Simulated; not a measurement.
# Ti (Titanium) (101): surface energy and levels, part 2 of 3

The task, for Ti (Titanium): cut the (101) surface, relax it and get its surface energy and levels.

DFT r2SCAN, scalar-relativistic, plane waves, PAW.

## 4. The slab as cut, atoms at the bulk's places

A dipole layer in the vacuum cancels the field that periodic copies would set up if the slab's two faces differ.

input.yaml

```yaml
crystal:
  lattice:
    - [2.9351862662, 0.0, 0.0]
    - [-1.4675931331, 5.2889493082, 0.0]
    - [0.0, 0.0, 26.5170869081]
  atoms:
    - { symbol: Ti, position: [0.788618146, 0.5772362921, 0.2828364981] }
    - { symbol: Ti, position: [0.0578673397, 0.1157346794, 0.2968470466] }
    - { symbol: Ti, position: [0.4041133079, 0.8082266159, 0.3668997891] }
    - { symbol: Ti, position: [0.6733625016, 0.3467250032, 0.3809103376] }
    - { symbol: Ti, position: [0.0196084698, 0.0392169397, 0.4509630802] }
    - { symbol: Ti, position: [0.2888576635, 0.577715327, 0.4649736287] }
    - { symbol: Ti, position: [0.6351036317, 0.2702072635, 0.5350263713] }
    - { symbol: Ti, position: [0.9043528254, 0.8087056508, 0.5490369198] }
    - { symbol: Ti, position: [0.2505987936, 0.5011975873, 0.6190896624] }
    - { symbol: Ti, position: [0.5198479873, 0.0396959746, 0.6331002109] }
    - { symbol: Ti, position: [0.8660939555, 0.7321879111, 0.7031529534] }
    - { symbol: Ti, position: [0.1353431492, 0.2706862984, 0.7171635019] }
basis:
  ecutwfc: 500
kpoints:
  mp_grid: { grid: [12, 7, 1] }
hamiltonian:
  xc: r2scan
scf:
  occupations: { method: gaussian, width: 0.1 }
output:
  forces: true
  stress: true
  eigenvalues: true
  write_density: true
  write_potential: true
  elf: true
  volumetric_format: npy
efield:
  axis: 3
  dipole_correction: true
```

Launch:

```sh
$ dft run input.yaml --threads 2 --pin off --max-ram 5120MiB --backend cpu --events-out ev --progress --plain --runs-dir out
```

Standard output:

```text
Warning: crystal.symmetry: narrowed to the stabiliser of the k-point mesh — unitary ops 2 → 1; excluded 1 operation that carries a point of the 12×7×1 mesh (shift [0, 0, 0]) off the mesh (the run samples exactly the mesh kpoints.mp_grid names, as under crystal.symmetry.detect: false, and its converged state has the mesh's symmetry, not the crystal's; ε∞, the Born charges and the force constants of a linear response (`dielectric:` by the response, `phonons.method: dfpt`) are averaged over those of the crystal's operations that the state keeps within a tolerance, where `mesh_tensors`, `unaveraged_element` or `gamma_mean_max_change_ev_ang2` stands beside them; a row that `dielectric.field_direction` solves alone is averaged likewise, with nothing beside; a Γ-centred mesh of equal divisions is mapped onto itself by every operation and keeps the whole group, as does a half-shifted one under kpoints.further_shifts: images)
Warning: RAYON_NUM_THREADS=2 ignored (pool sized by the plan → 2); use --threads N
Engine: dft, aarch64-unknown-linux-gnu
Pseudopotentials: kind: paw
Pseudopotential: Ti, paw, valence charge 12, recommended cutoff 500 eV (meta_gga), Ti.paw
Functional definition: r2SCAN
  parameter k0 = 0.174
  parameter k1 = 0.065
  parameter a1 = 4.9479
  exchange = r2scan_x(k0 = k0, k1 = k1, a1 = a1)
  correlation = r2scan_c
Crystal: 12 atoms, lattice volume = 411.653 Å³
Basis set: ecut = 500 eV, 10443 PW (Γ), exchange–correlation on 96×180×800 points (64 copies of the dense FFT grid, shifted against one another)
Bands: 87, of which v1, the nominal top of the filled ones, is band 72 counted from 1 (71 counted from 0)
Symmetry: 1 space group operations
k-points: 43 of 84 (time reversal used)
Non-local potential: Ti, projectors of the file, l = 0: 3, l = 1: 2, l = 2: 3, l = 3: 1
PAW form: soft (Blöchl's): semilocal exchange-correlation on the pseudo side does not see the compensation charge
PAW frozen core: Ti, regenerated for the run's functional (the file was generated under x = pbe(κ = 0.804, μ = 0.2195149727645171), c = pbe(β = 0.06672455060314922))
PAW one-centre angular grid: Ti, 590 points (default); XC on 160 Gauss nodes
Initial density: superposition of atomic densities (neutral atoms: chi_scale 0, normalization atom), corrected by the library's trained network
Initial wavefunctions: pseudopotential atomic-orbital guess
Functional: x = r2scan, c = r2scan; τ floored in thin density (d = 2e-4 eV/Å³)
SCF iter   1: F=—  HF=-30048.051105 eV  |F-HF|=—  |Δ(HF+E_count)|=         —  Δρ=1.35e-2  dr2=1.47e0  dr2_τ=9.40e-2  ethr=1.77e-3  p=-0.000 e·Å  D=-1.81e-14 V/Å  ΔV_dip=0.00 eV  dr2_dipole=2.95e-8  V_vac-E_F(+/−)=3.76/3.76 eV  ⟨swp⟩=10.0  Hψ=18301  notcnv=0
efield: sawtooth ramp at fractional position 0.9500 (placed from the atoms, in the widest stretch of the axis that holds none; the zero of the levels goes with the place), width 0.1000; the density the first Hamiltonian is built on has a dipole p = -0.000 e·Å; the dipole correction subtracts the counter field D = -1.81e-14 V/Å, which shifts the + side's vacuum level by +0.00 eV against the − side's; the planar-averaged density in the ramp window peaks in size at 1.5e-4 e/Å³
preconditioner: auto → LDOS  [metal: Δε(μ)=0.008 eV  Ē_g=2.465 eV  σ=0.100 eV  W_gap=0.04  n_scr=72 (ndim 8)  ℏωp=12.7 eV  f_vac=0.432  D(μ)=17.32/eV (n_scr^D=138)  β→1.0]
SCF iter   2: F=—  HF=-30048.323221 eV  |F-HF|=—  |Δ(HF+E_count)|=   2.72e-1  Δρ=1.08e-2  dr2=4.80e-1  dr2_τ=3.71e-2  ethr=1.02e-3  p=0.000 e·Å  D=1.78e-5 V/Å  ΔV_dip=-0.00 eV  dr2_dipole=1.27e-5  V_vac-E_F(+/−)=4.08/4.08 eV  ⟨swp⟩=3.2  Hψ=7700  notcnv=0  defer=180
SCF iter   3: F=—  HF=-30048.243099 eV  |F-HF|=—  |Δ(HF+E_count)|=   8.01e-2  Δρ=2.50e-3  dr2=6.63e-2  dr2_τ=1.37e-3  ethr=3.33e-4  p=-0.000 e·Å  D=-2.03e-5 V/Å  ΔV_dip=0.00 eV  dr2_dipole=2.86e-6  V_vac-E_F(+/−)=3.99/3.99 eV  ⟨swp⟩=2.9  Hψ=6983  notcnv=0  defer=180
SCF iter   4: F=—  HF=-30048.241801 eV  |F-HF|=—  |Δ(HF+E_count)|=   1.30e-3  Δρ=9.72e-4  dr2=1.15e-2  dr2_τ=4.06e-4  ethr=4.61e-5  p=0.000 e·Å  D=1.20e-5 V/Å  ΔV_dip=-0.00 eV  dr2_dipole=1.02e-5  V_vac-E_F(+/−)=4.04/4.04 eV  ⟨swp⟩=2.6  Hψ=4849  notcnv=0  defer=180
SCF iter   5: F=—  HF=-30048.241493 eV  |F-HF|=—  |Δ(HF+E_count)|=   3.08e-4  Δρ=3.43e-4  dr2=1.27e-3  dr2_τ=3.19e-5  ethr=7.99e-6  p=-0.000 e·Å  D=-6.74e-6 V/Å  ΔV_dip=0.00 eV  dr2_dipole=5.65e-7  V_vac-E_F(+/−)=4.04/4.04 eV  ⟨swp⟩=2.0  Hψ=4524  notcnv=0  defer=179
SCF iter   6: F=—  HF=-30048.241619 eV  |F-HF|=—  |Δ(HF+E_count)|=   1.27e-4  Δρ=1.57e-4  dr2=3.10e-4  dr2_τ=2.45e-6  ethr=8.83e-7  p=0.000 e·Å  D=2.80e-6 V/Å  ΔV_dip=-0.00 eV  dr2_dipole=3.89e-7  V_vac-E_F(+/−)=4.03/4.03 eV  ⟨swp⟩=2.1  Hψ=4482  notcnv=0  defer=173
SCF iter   7: F=—  HF=-30048.241672 eV  |F-HF|=—  |Δ(HF+E_count)|=   5.26e-5  Δρ=1.81e-4  dr2=3.51e-4  dr2_τ=7.45e-6  ethr=2.15e-7  p=-0.000 e·Å  D=-5.18e-6 V/Å  ΔV_dip=0.00 eV  dr2_dipole=4.48e-7  V_vac-E_F(+/−)=4.03/4.03 eV  ⟨swp⟩=2.0  Hψ=4546  notcnv=0  defer=173
SCF iter   8: F=—  HF=-30048.241667 eV  |F-HF|=—  |Δ(HF+E_count)|=   5.29e-6  Δρ=6.66e-5  dr2=5.83e-5  dr2_τ=7.95e-7  ethr=2.15e-7  p=0.000 e·Å  D=3.75e-6 V/Å  ΔV_dip=-0.00 eV  dr2_dipole=2.09e-8  V_vac-E_F(+/−)=4.02/4.02 eV  ⟨swp⟩=2.0  Hψ=4041  notcnv=0  defer=173
SCF iter   9: F=—  HF=-30048.241470 eV  |F-HF|=—  |Δ(HF+E_count)|=   1.97e-4  Δρ=2.25e-5  dr2=5.19e-6  dr2_τ=1.01e-7  ethr=4.05e-8  p=0.000 e·Å  D=7.39e-8 V/Å  ΔV_dip=-0.00 eV  dr2_dipole=6.40e-8  V_vac-E_F(+/−)=4.02/4.02 eV  ⟨swp⟩=2.0  Hψ=4377  notcnv=0  defer=173
SCF iter  10: F=—  HF=-30048.241470 eV  |F-HF|=—  |Δ(HF+E_count)|=   4.51e-8  Δρ=4.11e-6  dr2=2.04e-7  dr2_τ=3.42e-9  ethr=3.60e-9  p=0.000 e·Å  D=1.96e-6 V/Å  ΔV_dip=-0.00 eV  dr2_dipole=1.63e-10  V_vac-E_F(+/−)=4.02/4.02 eV  ⟨swp⟩=2.1  Hψ=4587  notcnv=0  defer=173
SCF iter  11: F=-30048.241470 eV  HF=-30048.241470 eV  |F-HF|=9.18e-8  |Δ(HF+E_count)|=   7.41e-8  Δρ=3.21e-6  dr2=9.97e-8  dr2_τ=3.81e-9  ethr=6.94e-11  p=-0.000 e·Å  D=-3.94e-7 V/Å  ΔV_dip=0.00 eV  dr2_dipole=1.54e-8  V_vac-E_F(+/−)=4.02/4.02 eV  ⟨swp⟩=22.8  Hψ=30339  notcnv=0
SCF 1 converged in 11 iterations: F = -30048.241470 eV  dr2 = 9.97e-8
WARN: The output density's exchange-correlation potential varies sharply where the density is thin. Do not read a vacuum level from v_tot or v_xc, or from such a field of the output density. On a cell that repeats whose density bears no net charge and no dipole along the vacuum's axis use v_es (v_loc + v_h of the components); under efield.dipole_correction with no amplitude use v_es + v_field, which holds any external_charges[].barrier, or the levels of the report's work_function block, which leave it out; under a non-zero efield.amplitude the vacuum is tilted and has no level; on a cell that repeats and bears such a dipole with no correction it is tilted too, and efield.dipole_correction with no amplitude gives each side of its ramp a level where efield: is served; in a cell that repeats whose density bears a net charge (total_charge, or a fill off its count) it is curved and has none; of a slab under crystal.periodic whose density bears no net charge use v_es, which has a level on each side, short of where the two are joined; of another it falls or rises all the way out and has none; of a slab beside external_charges read slab_vacuum_level instead, which it has where they leave it neutral. The grid or the basis barely resolves most such structure, and the values can differ between equally converged runs; as a rule a tighter scf.convergence.dr2_threshold does not remove it. Where the density itself ripples (under the LDA too) a higher basis.ecutwfc lessens it. The files hold the spikes' plane waves up to the density's cutoff. Files: v_tot_of_output_density and the like, and their columns of v_z.tsv (output.write_potential); v_xc_of_output_density and the like, and their columns of v_comp_z.tsv (output.write_potential_components). Measured: with its Gaussian average of σ = 0.25 Å subtracted twice, the exchange-correlation potential is over 0.1 eV at 5634 of the grid points where the equally averaged density (valence and model cores) is under 1e-3 e/Å³, and 1.82 eV at the most among them, at an averaged density of 1.1e-7 e/Å³. The input density's (outcome.potential() and, of a run that writes arrays, v_tot and v_xc) is over 0.1 eV, so measured, at 2029 points of its own thin density, 0.571 eV at the most. See output.write_potential in the manual, Limitations
SCF converged after 11 iterations
Free energy (F): -30048.241470 eV
Harris-Foulkes:  -30048.241470 eV  (|F-HF|=9.18e-8)
Internal energy: -30048.153449 eV  (E = F + TS)
E sigma→0 (E₀):  -30048.197459 eV
Entropy (-TS):   -0.088021 eV (-7.335 meV/atom)
Fermi energy:    4.906170 eV
Dipole field:    D = -0.000117 V/Å  (p = -0.000265 e·Å, saw-weighted, corrected)
Work function:   Φ+ = 4.0214 eV   Φ− = 4.0183 eV
Levels:          The Fermi level and band energies are counted from a zero that moves with the ramp; work functions are not
--- Per-component energies (eV) ---
  E_band       = -3270.013139
  E_kinetic    = 3259.706515
  E_local      = -143151.362651  (includes V_loc(G=0)·N_el)
  E_nonlocal   = 91.071220
  E_hartree    = 70083.316629
  E_xc         = -1107.776608
  E_vxc        = -1584.215709  (∫ρ·V_xc dr)
  E_paw        = -12680.873290  (= ΣΔE_a)
  E_vpaw       = -2161.664046  (= ΣTr[D̂ρ^β])
  E_aug_tail   = 0.001063  (compensation charges beyond the density's cutoff)
  E_vtau       = 109.828660  (kinetic-family band-sum trace: ∫τ·v_τ [+ j·A + Jᵃ·Aᵃ] dr)
  E_efield     = 0.000000  (sawtooth field / dipole correction)
  E_vefield    = 0.000000  (∫n·V_field dr)
  E_ewald      = 53460.805159
  E_core_change = -3.041486  (= ΣΔE_core)
  E_smearing   = -0.088021  (= −TS)
  E_closure    = 0.000000  (closes the sum)
  Σ components = -30048.241470   (vs F -30048.241470, Δ=0.00e0)
--- Forces (eV/Å), atoms counted from 1 ---
  atom   1  Ti     0.00027402    -0.21851897     0.37071528
  atom   2  Ti    -0.00026067     0.40547258     0.33714626
  atom   3  Ti    -0.00058909    -0.20020392    -0.34882109
  atom   4  Ti     0.00008008    -0.03952555    -0.35397867
  atom   5  Ti    -0.00142195     0.08791484     0.04187760
  atom   6  Ti     0.00115432    -0.03893535    -0.05273910
  atom   7  Ti    -0.00115410     0.03891931     0.05272070
  atom   8  Ti     0.00142336    -0.08791559    -0.04190521
  atom   9  Ti    -0.00008137     0.03952421     0.35400113
  atom  10  Ti     0.00059570     0.20027931     0.34890802
  atom  11  Ti     0.00026239    -0.40554311    -0.33707481
  atom  12  Ti    -0.00028044     0.21846600    -0.37072392
  max |Σ_I F_I| component: 1.26e-4 eV/Å
--- Stress (GPa, compression-positive) ---
       -2.099828      -0.001389       0.001879
       -0.001389      -1.539573      -0.134725
        0.001879      -0.134725      -1.251225
  P = ⅓ Tr σ = -1.6302 GPa (-16.302 kbar)
--- Band table (eV; the first three rows and the last of 43) ---
  k-point 0: bands = ["-54.4568", "-54.4566", "-54.3342", "-54.3309", "-54.3085", "-54.2757", "-54.2345", "-54.2038", "-54.1907", "-54.1882", "-54.1810", "-54.1772", "-29.8922", "-29.8746", "-29.8262", "-29.8072", "-29.8063", "-29.7904", "-29.7587", "-29.7325", "-29.6697", "-29.5794", "-29.5386", "-29.4629", "-29.4306", "-29.4305", "-29.3817", "-29.3562", "-29.3285", "-29.3273", "-29.3202", "-29.3175", "-29.2954", "-29.2948", "-29.2747", "-29.2735", "-29.2550", "-29.2515", "-29.2432", "-29.2425", "-29.2223", "-29.2210", "-29.1905", "-29.1763", "-29.1624", "-29.1487", "-29.1363", "-29.1161", "-1.5031", "-0.8827", "0.0076", "0.9847", "1.7752", "2.1471", "2.1728", "2.3322", "2.4790", "2.5762", "2.9941", "3.0252", "3.8042", "3.8425", "4.0134", "4.1268", "4.2105", "4.3934", "4.7199", "4.7362", "4.8888", "4.9060", "5.0281", "5.0853", "5.2709", "5.5307", "5.5399", "5.6021", "5.8658", "5.8820", "5.8904", "5.9503", "5.9740", "5.9891", "6.0345", "6.0515", "6.1267", "6.1451", "6.1739"]
  k-point 1: bands = ["-54.4546", "-54.4545", "-54.3346", "-54.3325", "-54.3054", "-54.2728", "-54.2328", "-54.2079", "-54.1975", "-54.1946", "-54.1836", "-54.1679", "-29.8783", "-29.8657", "-29.8194", "-29.8054", "-29.7817", "-29.7606", "-29.7450", "-29.7106", "-29.6588", "-29.5838", "-29.5433", "-29.4809", "-29.4339", "-29.4338", "-29.4151", "-29.3650", "-29.3541", "-29.3254", "-29.3172", "-29.3117", "-29.3048", "-29.2921", "-29.2905", "-29.2638", "-29.2607", "-29.2440", "-29.2392", "-29.2364", "-29.2269", "-29.2165", "-29.2043", "-29.1902", "-29.1665", "-29.1508", "-29.1457", "-29.1196", "-1.3657", "-0.7513", "0.1304", "1.0967", "1.8668", "1.9887", "2.0965", "2.1645", "2.3278", "2.6101", "2.9472", "3.1149", "3.6062", "3.9262", "4.0775", "4.1207", "4.2348", "4.2733", "4.6110", "4.7003", "4.8372", "4.8837", "5.0254", "5.1104", "5.2577", "5.3882", "5.5710", "5.6355", "5.7045", "5.7141", "5.7918", "5.8238", "5.8937", "5.9735", "5.9941", "6.0406", "6.0556", "6.1431", "6.1847"]
  k-point 2: bands = ["-54.4494", "-54.4493", "-54.3372", "-54.3365", "-54.2941", "-54.2641", "-54.2302", "-54.2247", "-54.2108", "-54.1990", "-54.1819", "-54.1619", "-29.8534", "-29.8504", "-29.7826", "-29.7674", "-29.7258", "-29.7153", "-29.6930", "-29.6819", "-29.6093", "-29.5918", "-29.5508", "-29.5234", "-29.4669", "-29.4409", "-29.4406", "-29.4192", "-29.4039", "-29.3516", "-29.3383", "-29.3216", "-29.3181", "-29.2924", "-29.2850", "-29.2637", "-29.2629", "-29.2601", "-29.2493", "-29.2334", "-29.2178", "-29.2177", "-29.2003", "-29.1985", "-29.1884", "-29.1572", "-29.1529", "-29.1299", "-0.9656", "-0.3715", "0.4807", "1.2868", "1.4108", "1.5925", "1.9899", "2.1134", "2.3707", "2.6543", "2.9092", "3.0972", "3.4512", "3.7487", "3.8844", "4.0812", "4.2813", "4.3969", "4.4495", "4.5134", "4.6796", "4.7354", "4.9741", "5.0643", "5.1230", "5.3828", "5.4830", "5.5208", "5.5873", "5.7024", "5.7179", "5.7585", "5.7989", "5.8961", "5.9210", "5.9404", "5.9654", "5.9875", "5.9949"]
  k-point 42: bands = ["-54.4048", "-54.4047", "-54.2948", "-54.2948", "-54.2101", "-54.2088", "-54.2017", "-54.1860", "-54.1791", "-54.1765", "-54.1648", "-54.1604", "-29.8282", "-29.8236", "-29.8072", "-29.8025", "-29.7692", "-29.7642", "-29.7270", "-29.7248", "-29.7069", "-29.6814", "-29.6554", "-29.6307", "-29.6065", "-29.6013", "-29.5771", "-29.5504", "-29.5356", "-29.5011", "-29.4663", "-29.4281", "-29.4117", "-29.3897", "-29.3784", "-29.3726", "-29.3718", "-29.3584", "-29.3433", "-29.3220", "-29.3084", "-29.2974", "-29.2833", "-29.2753", "-29.2618", "-29.2461", "-29.2434", "-29.2069", "2.2415", "2.3363", "2.4005", "2.4279", "2.4873", "2.7339", "2.7899", "2.8291", "2.9133", "3.0743", "3.1874", "3.2746", "3.3464", "3.4693", "3.6984", "3.7477", "3.8876", "3.9832", "4.0260", "4.1152", "4.1565", "4.3924", "4.4944", "4.7823", "4.8968", "5.1648", "5.2613", "5.2939", "5.3501", "5.4782", "5.5155", "5.5779", "5.6676", "5.8245", "5.9037", "5.9666", "6.1776", "6.2406", "6.3383"]
```

It took 4.8 min on 2 threads of Arm Neoverse V2, shared host; peak memory 2.2 GiB.

This gives work function 4.02 eV.

Plane-averaged electrostatic potential energy of an electron across the slab, counted from the Fermi level:

(z (Å), V (eV)): (1.59, 4.02), (2.12, 4.02), (2.65, 4.02), (2.92, 4.02), (3.45, 4.01), (3.98, 4.01), (4.51, 3.97), (5.04, 3.87), (5.30, 3.75), (5.83, 3.17), (6.36, 1.43), (6.89, -3.79), (7.42, -10.66), (7.69, -11.68), (8.22, -7.19), (8.75, -1.60), (9.28, -5.87), (9.81, -11.52), (10.08, -11.27), (10.61, -5.13), (11.14, -2.01), (11.67, -8.16), (12.20, -11.67), (12.46, -10.03), (12.99, -3.23), (13.52, -3.23), (14.05, -10.03), (14.32, -11.67), (14.85, -8.16), (15.38, -2.00), (15.91, -5.13), (16.44, -11.27), (16.71, -11.52), (17.24, -5.86), (17.77, -1.60), (18.30, -7.19), (18.83, -11.68), (19.09, -10.65), (19.62, -3.78), (20.15, 1.43), (20.68, 3.17), (21.21, 3.76), (21.48, 3.88), (22.01, 3.98), (22.54, 4.01), (23.07, 4.02), (23.60, 4.02), (23.87, 4.02), (24.40, 4.02), (24.93, 4.02)

The maps below are laid out on this run's own conventional cell (a, b, c = 10.578, 2.935, 26.517 Å).

Density in a lattice plane of the grid's cell (edges 10.58 and 26.52 Å, at 0.000 of the third edge), which holds Ti.

Ten even steps from '0' (0.00 e/Å³) to '9' (9.97 e/Å³):
```
0000000000
0000000000
0000000000
0000000000
0000000000
0310000027
0000050000
0011000000
0000004109
0000000000
9006000000
0000000300
0000600000
3600000050
0000000000
0000000000
0000000000
0000000000
0000000000
0000000000
```
Columns run along the first of these edges and rows up along the second, over one cell in 10 and 20 even steps from the bottom left corner. Atoms in the plane (fractional): Ti at (0.79, 0.28), Ti at (0.06, 0.30), Ti at (0.40, 0.37), Ti at (0.67, 0.38), Ti at (0.02, 0.45), Ti at (0.29, 0.46), Ti at (0.64, 0.54), Ti at (0.90, 0.55), Ti at (0.25, 0.62), Ti at (0.52, 0.63), Ti at (0.87, 0.70), Ti at (0.14, 0.72).

ELF in the same plane.

Values, 12 rows by 6 columns:
```
0.00 0.00 0.00 0.00 0.00 0.00
0.01 0.01 0.03 0.03 0.02 0.01
0.40 0.29 0.64 0.77 0.71 0.04
0.67 0.30 0.65 0.25 0.71 0.13
0.26 0.17 0.29 0.44 0.45 0.18
0.26 0.65 0.10 0.68 0.13 0.70
0.22 0.74 0.19 0.76 0.18 0.78
0.15 0.45 0.10 0.40 0.30 0.61
0.07 0.69 0.42 0.55 0.41 0.22
0.01 0.03 0.02 0.03 0.02 0.01
0.00 0.00 0.00 0.00 0.00 0.00
0.00 0.00 0.00 0.00 0.00 0.00
```
Columns run along the first of these edges and rows up along the second, over one cell in 6 and 12 even steps from the bottom left corner. Atoms in the plane (fractional): Ti at (0.79, 0.28), Ti at (0.06, 0.30), Ti at (0.40, 0.37), Ti at (0.67, 0.38), Ti at (0.02, 0.45), Ti at (0.29, 0.46), Ti at (0.64, 0.54), Ti at (0.90, 0.55), Ti at (0.25, 0.62), Ti at (0.52, 0.63), Ti at (0.87, 0.70), Ti at (0.14, 0.72).

Both are smooth fields of the valence electrons: close to the nuclei they are not physical.

The highest ELF values outside the cores: 0.84 between the atoms, 1.9 Å from Ti.

(Continued in part 3 of 3.)
